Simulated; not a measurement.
Program: an electronic-structure code.

input.yaml

```yaml
crystal:
  lattice:
    - [-2.4982, 4.327009, 5.4543]
    - [4.9964, 0.0, 5.4543]
    - [4.9964, 8.654019, 0.0]
  atoms:
    - { symbol: Si, position: [0.83298366, 0.23697285, 0.08725037] }
    - { symbol: Si, position: [0.19494116, 0.17930111, 0.18149936] }
    - { symbol: Si, position: [0.60821082, 0.08716186, 0.96499946] }
    - { symbol: O, position: [1.06569773, 0.19249746, 0.07342182] }
    - { symbol: O, position: [0.41598462, 0.18446447, 0.07780667] }
    - { symbol: O, position: [0.09019633, 0.66260779, 0.03016279] }
    - { symbol: O, position: [0.20039078, 0.98185938, 0.31522465] }
    - { symbol: O, position: [0.0969256, 0.35982544, 0.25984221] }
    - { symbol: O, position: [0.79753963, 0.10167876, 0.00583904] }
    - { symbol: Si, position: [0.7318902, 0.25376066, 0.62744089] }
    - { symbol: Si, position: [0.15356475, 0.14876307, 0.6699196] }
    - { symbol: Si, position: [0.47384027, 0.11344732, 0.49283332], spin: 0.09 }
    - { symbol: O, position: [0.96631592, 0.15071723, 0.61466252] }
    - { symbol: O, position: [0.10860042, 0.67313379, 0.52066146] }
    - { symbol: O, position: [0.17765927, 0.96237625, 0.81302342] }
    - { symbol: O, position: [0.09342446, 0.34516696, 0.7313959] }
    - { symbol: O, position: [0.63356078, 0.16143119, 0.55138703] }
    - { symbol: Si, position: [0.25688347, 0.74326242, 0.3621592] }
    - { symbol: Si, position: [0.64989868, 0.68419056, 0.42876995] }
    - { symbol: Si, position: [0.06197171, 0.5989133, 0.2064409] }
    - { symbol: O, position: [0.48449286, 0.65663136, 0.36830351] }
    - { symbol: O, position: [0.84527587, 0.70373011, 0.29084865] }
    - { symbol: F, position: [0.7365025, 0.16564965, 0.25962125] }
    - { symbol: O, position: [0.70731064, 0.49005817, 0.55698966] }
    - { symbol: O, position: [0.56011613, 0.87660348, 0.49382724] }
    - { symbol: O, position: [0.22941224, 0.66228874, 0.24026194] }
    - { symbol: Si, position: [0.24302692, 0.72576012, 0.87117353] }
    - { symbol: Si, position: [0.66319985, 0.66986125, 0.91854067] }
    - { symbol: Si, position: [0.06751635, 0.58099976, 0.69673874] }
    - { symbol: O, position: [0.4687539, 0.66025427, 0.88357182] }
    - { symbol: O, position: [0.84350197, 0.6863446, 0.77029703] }
    - { symbol: O, position: [0.60916609, 0.21908171, 0.79956637] }
    - { symbol: O, position: [0.73143572, 0.46804888, 0.0384739] }
    - { symbol: O, position: [0.61515668, 0.85850858, 0.98380993] }
    - { symbol: O, position: [0.22461563, 0.61941297, 0.75955276] }
magnetization:
  spin_polarized: true
basis:
  ecutwfc: 420.0
kpoints:
  mp_grid: { grid: [2, 2, 2] }
hamiltonian:
  xc: pbesol
  pseudopotentials: { kind: paw, paw: { folder: soft_1 } }
scf:
  occupations: { method: gaussian, width: 0.05 }
  lower_state_search: "off"
  max_iter: 52
neb:
  images: 5
  f_tol: 0.05
  initial_path: linear
  max_iterations: 8
  final_atoms:
    - { symbol: Si, position: [0.76316612, 0.25305693, 0.12470533] }
    - { symbol: Si, position: [0.17668536, 0.15817817, 0.15880406] }
    - { symbol: Si, position: [0.6045613, 0.07030492, 0.9501246] }
    - { symbol: O, position: [1.00172485, 0.23848483, 0.07525337] }
    - { symbol: O, position: [0.37670048, 0.08570356, 0.04224846] }
    - { symbol: O, position: [0.1427269, 0.71516494, 0.07196949] }
    - { symbol: O, position: [0.13401687, 0.97545769, 0.30270317] }
    - { symbol: O, position: [0.19468179, 0.33408903, 0.21270197] }
    - { symbol: O, position: [0.72232324, 0.13230078, 0.03142266] }
    - { symbol: Si, position: [0.72590201, 0.28177139, 0.61381356] }
    - { symbol: Si, position: [0.14271724, 0.15991127, 0.68020834] }
    - { symbol: Si, position: [0.63151691, 0.12751418, 0.3814542] }
    - { symbol: O, position: [0.95803594, 0.22872673, 0.6105904] }
    - { symbol: O, position: [0.13669507, 0.72934023, 0.56577952] }
    - { symbol: O, position: [0.12743768, 0.98164071, 0.82801531] }
    - { symbol: O, position: [0.19361918, 0.34479254, 0.70002253] }
    - { symbol: O, position: [0.70518641, 0.18017079, 0.50041623] }
    - { symbol: Si, position: [0.23154925, 0.75666892, 0.38996871] }
    - { symbol: Si, position: [0.66520961, 0.68296477, 0.40436941] }
    - { symbol: Si, position: [0.09272471, 0.5566975, 0.22902532] }
    - { symbol: O, position: [0.46892589, 0.72885322, 0.34879919] }
    - { symbol: O, position: [0.85442572, 0.58645126, 0.28768793] }
    - { symbol: F, position: [0.32510519, 0.06370354, 0.56459731] }
    - { symbol: O, position: [0.64488704, 0.5198605, 0.5633381] }
    - { symbol: O, position: [0.69829655, 0.88338646, 0.41504122] }
    - { symbol: O, position: [0.18195053, 0.59075502, 0.34377626] }
    - { symbol: Si, position: [0.23370024, 0.75504266, 0.89612647] }
    - { symbol: Si, position: [0.66906965, 0.65837098, 0.91584217] }
    - { symbol: Si, position: [0.09285804, 0.56657872, 0.722595] }
    - { symbol: O, position: [0.47122463, 0.72468365, 0.85810547] }
    - { symbol: O, position: [0.85667955, 0.5842502, 0.78826696] }
    - { symbol: O, position: [0.60654605, 0.2055666, 0.78341634] }
    - { symbol: O, position: [0.6503099, 0.48372543, 0.06804236] }
    - { symbol: O, position: [0.70776579, 0.84333549, 0.94564693] }
    - { symbol: O, position: [0.18690765, 0.60332976, 0.83345491] }
  order_check: true
  spring: -5.0
```

Launched with:

```bash
$ dft run input.yaml --threads 4 --pin off --max-ram 10240MiB --backend cpu --events-out ev --progress --plain --runs-dir out
```

Task: What does the program answer?

Result: The input was rejected before any iteration.

```
Error: invalid value for `neb.spring`: must be finite and > 0; got -5 eV/Å²
```

Timing: the PBEsol path search behind this (35 atoms in its input) lasted 0.02 s of wall time on 4 threads of Arm Neoverse V2. The host was shared, and the program was a development build.
